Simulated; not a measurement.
# C₃H₁₃HfN₃O: a spread of methods and bases, part 2 of 2

Gaussian basis; the settings change from run to run. The steps go on from the part before.

### Step 8. BLYP/def2-mTZVPP

This run has a point charge of 2.00 e beside it, D3(BJ) dispersion.

in.yaml

```yaml
crystal:
  periodic: [false, false, false]
  atoms:
    - {symbol: C, position_ang: [2.130917, -2.128640, -0.958209]}
    - {symbol: N, position_ang: [0.739723, -1.784644, -0.757589]}
    - {symbol: Hf, position_ang: [-0.030002, 0.106582, -0.641515]}
    - {symbol: O, position_ang: [0.407816, 1.259663, -2.148231]}
    - {symbol: N, position_ang: [-2.055338, -0.116872, -0.476516]}
    - {symbol: C, position_ang: [-2.908155, -0.204850, 0.689935]}
    - {symbol: N, position_ang: [0.696150, 0.869181, 1.113724]}
    - {symbol: C, position_ang: [0.829356, 2.254616, 1.509723]}
    - {symbol: H, position_ang: [2.529503, -2.759163, -0.152484]}
    - {symbol: H, position_ang: [2.310921, -2.650475, -1.907330]}
    - {symbol: H, position_ang: [2.745647, -1.221965, -0.975563]}
    - {symbol: H, position_ang: [0.154825, -2.608184, -0.733649]}
    - {symbol: H, position_ang: [0.817572, 1.546057, -2.957031]}
    - {symbol: H, position_ang: [-2.612819, -0.069335, -1.321485]}
    - {symbol: H, position_ang: [-2.296901, -0.199346, 1.595724]}
    - {symbol: H, position_ang: [-3.503355, -1.127373, 0.705914]}
    - {symbol: H, position_ang: [-3.606033, 0.639058, 0.768817]}
    - {symbol: H, position_ang: [1.068593, 0.248324, 1.819982]}
    - {symbol: H, position_ang: [0.254525, 2.491902, 2.414530]}
    - {symbol: H, position_ang: [0.455274, 2.909820, 0.717091]}
    - {symbol: H, position_ang: [1.871782, 2.545633, 1.694152]}
basis:
  gaussian: {orbitals: def2-mTZVPP, point_charges: [{charge: 2.00, position_ang: [5.622, -0.008, -0.815]}]}
hamiltonian: {xc: {name: BLYP}, dispersion: d3bj}
```

Started as:

```bash
$ dft run in.yaml --threads 4 --pin off --events-out ev --progress --plain --max-ram 66560MiB --backend cpu
```

Log:

```text
Functional definition: BLYP
  name "BLYP"
  cite "Becke, Phys. Rev. A 38, 3098 (1988) doi:10.1103/PhysRevA.38.3098"
  cite "Lee, Yang & Parr, Phys. Rev. B 37, 785 (1988) doi:10.1103/PhysRevB.37.785"
  parameter beta = 0.0042
  parameter a = 0.04918
  parameter b = 0.132
  parameter c = 0.2533
  parameter d = 0.349
  exchange = b88_x(beta = beta)
  correlation = lyp_c(a = a, b = b, c = c, d = d)
2247 factors; their error is unknown
mean field evaluation 1: about -11106.6396 eV, gradient 1.5e2 eV
mean field evaluation 2: about -10881.2543 eV, gradient 3.2e2 eV
mean field evaluation 4: about -11147.6773 eV, gradient 3.6e1 eV
mean field evaluation 8: about -11150.7473 eV, gradient 8.6e-1 eV
mean field evaluation 16: about -11150.6986 eV, gradient 6.7e-3 eV
mean field -11150.69859722 eV, -409.7806152329 hartree, gradient 2.8e-5 eV, S^2 0.000000; 0 other end points of the search recorded, 0 dependent functions left out
reference -11150.69908999 eV, -409.7806333419 hartree; 36, 36 occupied and 218, 218 virtual orbitals, 2247 factors
Total energy: -11151.66465977 eV, -409.8161173769 hartree
```

Run time: 3.4 s. Hardware: 4 threads of AMD EPYC 7R13, shared host.

### Step 9. SVWN5/def2-TZVPP

Set apart from the defaults: charge -1, multiplicity 2.

Edit in.yaml of step 8 so:

```diff
@@ -25,3 +25,6 @@
 basis:
-  gaussian: {orbitals: def2-mTZVPP, point_charges: [{charge: 2.00, position_ang: [5.622, -0.008, -0.815]}]}
-hamiltonian: {xc: {name: BLYP}, dispersion: d3bj}
+  gaussian: {orbitals: def2-TZVPP}
+total_charge: -1
+magnetization: {spin_polarized: true, initial_magnetization: 1}
+hamiltonian: {xc: {name: SVWN5}}
+output: {forces: true}
```

Started as:

```bash
$ dft run in.yaml --threads 4 --pin off --events-out ev --progress --plain --max-ram 66560MiB --backend cuda --devices 0, --max-vram 37GiB
```

Log:

```text
Functional definition: SVWN5
  name "SVWN5"
  cite "Dirac, Proc. Camb. Phil. Soc. 26, 376 (1930) doi:10.1017/S0305004100016108"
  cite "Slater, Phys. Rev. 81, 385 (1951) doi:10.1103/PhysRev.81.385"
  cite "Vosko, Wilk & Nusair, Can. J. Phys. 58, 1200 (1980) doi:10.1139/p80-159"
  exchange = slater_x
  correlation = vwn5_c
2281 factors; their error is unknown
mean field evaluation 1: about -11034.8705 eV, gradient 9.0e1 eV
mean field evaluation 2: about -10869.7853 eV, gradient 1.9e2 eV
mean field evaluation 4: about -11066.7891 eV, gradient 2.5e1 eV
mean field evaluation 8: about -11069.5190 eV, gradient 5.0e-1 eV
mean field evaluation 16: about -11069.4802 eV, gradient 1.0e-2 eV
mean field evaluation 32: about -11067.4155 eV, gradient 6.8e0 eV
mean field -11069.48020710 eV, -406.7958944478 hartree, gradient 2.5e-5 eV, S^2 0.750517; 4 other end points of the search recorded, 0 dependent functions left out
the calculation of the forces begins
reference -11069.48027551 eV, -406.7958969618 hartree; 37, 36 occupied and 418, 419 virtual orbitals, 2281 factors
Total energy: -11069.48027551 eV, -406.7958969618 hartree
Atom 0 at     2.130917    -2.128640    -0.958209 Å, force    -0.663455     0.177339     0.114759 eV/Å
Atom 1 at     0.739723    -1.784644    -0.757589 Å, force     0.647659     0.311904     0.066264 eV/Å
Atom 2 at    -0.030002     0.106582    -0.641515 Å, force     0.164110     0.258931    -0.236492 eV/Å
Atom 3 at     0.407816     1.259663    -2.148231 Å, force    -0.586741    -0.226524     0.931917 eV/Å
Atom 4 at    -2.055338    -0.116872    -0.476516 Å, force     0.121143    -0.169555     0.808125 eV/Å
Atom 5 at    -2.908155    -0.204850     0.689935 Å, force     0.451807     0.027286    -0.590121 eV/Å
Atom 6 at     0.696150     0.869181     1.113724 Å, force    -0.166420     0.678750    -0.287398 eV/Å
Atom 7 at     0.829356     2.254616     1.509723 Å, force    -0.048812    -0.675188    -0.242878 eV/Å
Atom 8 at     2.529503    -2.759163    -0.152484 Å, force     0.138422    -0.224005     0.322116 eV/Å
Atom 9 at     2.310921    -2.650475    -1.907330 Å, force     0.060007    -0.187648    -0.389738 eV/Å
Atom 10 at     2.745647    -1.221965    -0.975563 Å, force     0.173994     0.306309    -0.020089 eV/Å
Atom 11 at     0.154825    -2.608184    -0.733649 Å, force    -0.404276    -0.459520     0.031030 eV/Å
Atom 12 at     0.817572     1.546057    -2.957031 Å, force     0.423485     0.195273    -0.760272 eV/Å
Atom 13 at    -2.612819    -0.069335    -1.321485 Å, force    -0.300108     0.042039    -0.599916 eV/Å
Atom 14 at    -2.296901    -0.199346     1.595724 Å, force     0.218690     0.008388     0.284423 eV/Å
Atom 15 at    -3.503355    -1.127373     0.705914 Å, force    -0.209803    -0.343935     0.012541 eV/Å
Atom 16 at    -3.606033     0.639058     0.768817 Å, force    -0.260991     0.347256     0.030891 eV/Å
Atom 17 at     1.068593     0.248324     1.819982 Å, force     0.209049    -0.435352     0.364568 eV/Å
Atom 18 at     0.254525     2.491902     2.414530 Å, force    -0.246864     0.085497     0.354507 eV/Å
Atom 19 at     0.455274     2.909820     0.717091 Å, force    -0.117911     0.175491    -0.248360 eV/Å
Atom 20 at     1.871782     2.545633     1.694152 Å, force     0.397017     0.107263     0.054120 eV/Å
Dipole moment:     0.017274    -0.067703     0.111738 e Å
```

It took 37 s on 1 × H100 (card shared with other runs) with 4 threads of AMD EPYC 7R13, shared host.

Largest force 1.124 eV/Å, ⟨S²⟩ 0.751.

### Step 10. CAM-B3LYP/def2-mTZVPP

This run has charge +1, multiplicity 2, restricted open-shell orbitals, density fitting with def2-universal-jkfit.

Edit in.yaml of step 9 so:

```diff
@@ -25,6 +25,5 @@
 basis:
-  gaussian: {orbitals: def2-TZVPP}
-total_charge: -1
-magnetization: {spin_polarized: true, initial_magnetization: 1}
-hamiltonian: {xc: {name: SVWN5}}
-output: {forces: true}
+  gaussian: {orbitals: def2-mTZVPP, fitting: {mean_field: def2-universal-jkfit}}
+total_charge: 1
+magnetization: {spin_polarized: false, initial_magnetization: 1}
+hamiltonian: {xc: {name: CAM-B3LYP}}
```

Started as:

```bash
$ dft run in.yaml --threads 4 --pin off --events-out ev --progress --plain --max-ram 66560MiB --backend cpu
```

Log:

```text
Functional definition: CAM-B3LYP
  name "CAM-B3LYP"
  cite "Yanai, Tew & Handy, Chem. Phys. Lett. 393, 51 (2004) doi:10.1016/j.cplett.2004.06.011"
  cite "Iikura, Tsuneda, Yanai & Hirao, J. Chem. Phys. 115, 3540 (2001) doi:10.1063/1.1383587"
  cite "Becke, Phys. Rev. A 38, 3098 (1988) doi:10.1103/PhysRevA.38.3098"
  cite "Lee, Yang & Parr, Phys. Rev. B 37, 785 (1988) doi:10.1103/PhysRevB.37.785"
  cite "Vosko, Wilk & Nusair, Can. J. Phys. 58, 1200 (1980) doi:10.1139/p80-159"
  parameter alpha = 0.19
  parameter beta = 0.46
  parameter omega = 0.33/bohr
  parameter ac = 0.81
  # Exact exchange under (alpha + beta erf(omega r))/r, Becke's under what is left of 1/r.
  exchange = (1 - alpha - beta)*b88_x + beta*b88_x_sr(omega) + alpha*exact_x + beta*exact_x_lr(omega)
  correlation = (1 - ac)*vwn5_c + ac*lyp_c
994 factors; integrals over basis functions are off by at most 8.8e-1 eV
994 factors; integrals over basis functions are off by at most 6.1e-6 eV
mean field evaluation 1: about -11114.0698 eV, gradient 1.2e2 eV
mean field evaluation 2: about -11114.0683 eV, gradient 1.2e2 eV
mean field evaluation 4: about -11139.1582 eV, gradient 2.5e1 eV
mean field evaluation 8: about -11140.5888 eV, gradient 1.3e0 eV
mean field evaluation 16: about -11140.6102 eV, gradient 6.4e-3 eV
mean field evaluation 32: about -11140.3217 eV, gradient 5.5e0 eV
mean field -11140.61018026 eV, -409.4098727479 hartree, gradient 1.7e-5 eV, S^2 0.750000; 4 other end points of the search recorded, 0 dependent functions left out
reference -11140.61035289 eV, -409.4098790918 hartree; 36, 35 occupied and 218, 219 virtual orbitals, 994 factors
Total energy: -11140.61035289 eV, -409.4098790918 hartree
```

It took 35 s on 4 threads of AMD EPYC 7R13, shared host.

### Step 11. The runs in one table

```
                level  charge  multiplicity               geometry  functions  energy (eV)   time
  B2PLYP/ANO-RCC-VTZP       0             1                relaxed        496  -420173.241   79 s
   revPBE0/def2-mTZVP       0             1  relaxed, point charge        213   -11150.362  4.9 s
  PBE-QIDH/def2-mTZVP       0             1                relaxed        213   -11134.689   23 s
    wB97X-V/def2-SVPD       0             1                 shaken        282   -11135.319   15 s
   B97M-V/def2-mTZVPP       1             2                relaxed        254   -11145.672   73 s
   revPBE0/def2-mTZVP       0             1                relaxed        213   -11149.252  4.2 s
     BLYP/def2-mTZVPP       0             1  relaxed, point charge        254   -11151.665  3.4 s
     SVWN5/def2-TZVPP      -1             2                relaxed        455   -11069.480   37 s
CAM-B3LYP/def2-mTZVPP       1             2                relaxed        254   -11140.610   35 s
```

### Step 12. Summary of results

The summary covers parts 1 to 2.

| quantity | value |
| --- | --- |
| runs | 9 |
| quickest | BLYP/def2-mTZVPP, 3.4 s |
| slowest | B2PLYP/ANO-RCC-VTZP, 79 s |
| spread of total energies, same state and geometry | 409038.6 eV |

B2PLYP/ANO-RCC-VTZP took 23 times as long as BLYP/def2-mTZVPP. The jobs differ in tasks and options as well as level. The totals spread over 409039 eV; they can't be compared across methods or bases. Some of these runs are scalar-relativistic and others not, which shifts the totals of all-electron atoms past neon by eV; core potentials, where a basis has them, take the core out of the total altogether. At the PBE0-D4/def2-TZVP geometry and in the same state, runs without warnings or point charges leave forces up to 0.55 eV/Å (B2PLYP/ANO-RCC-VTZP).
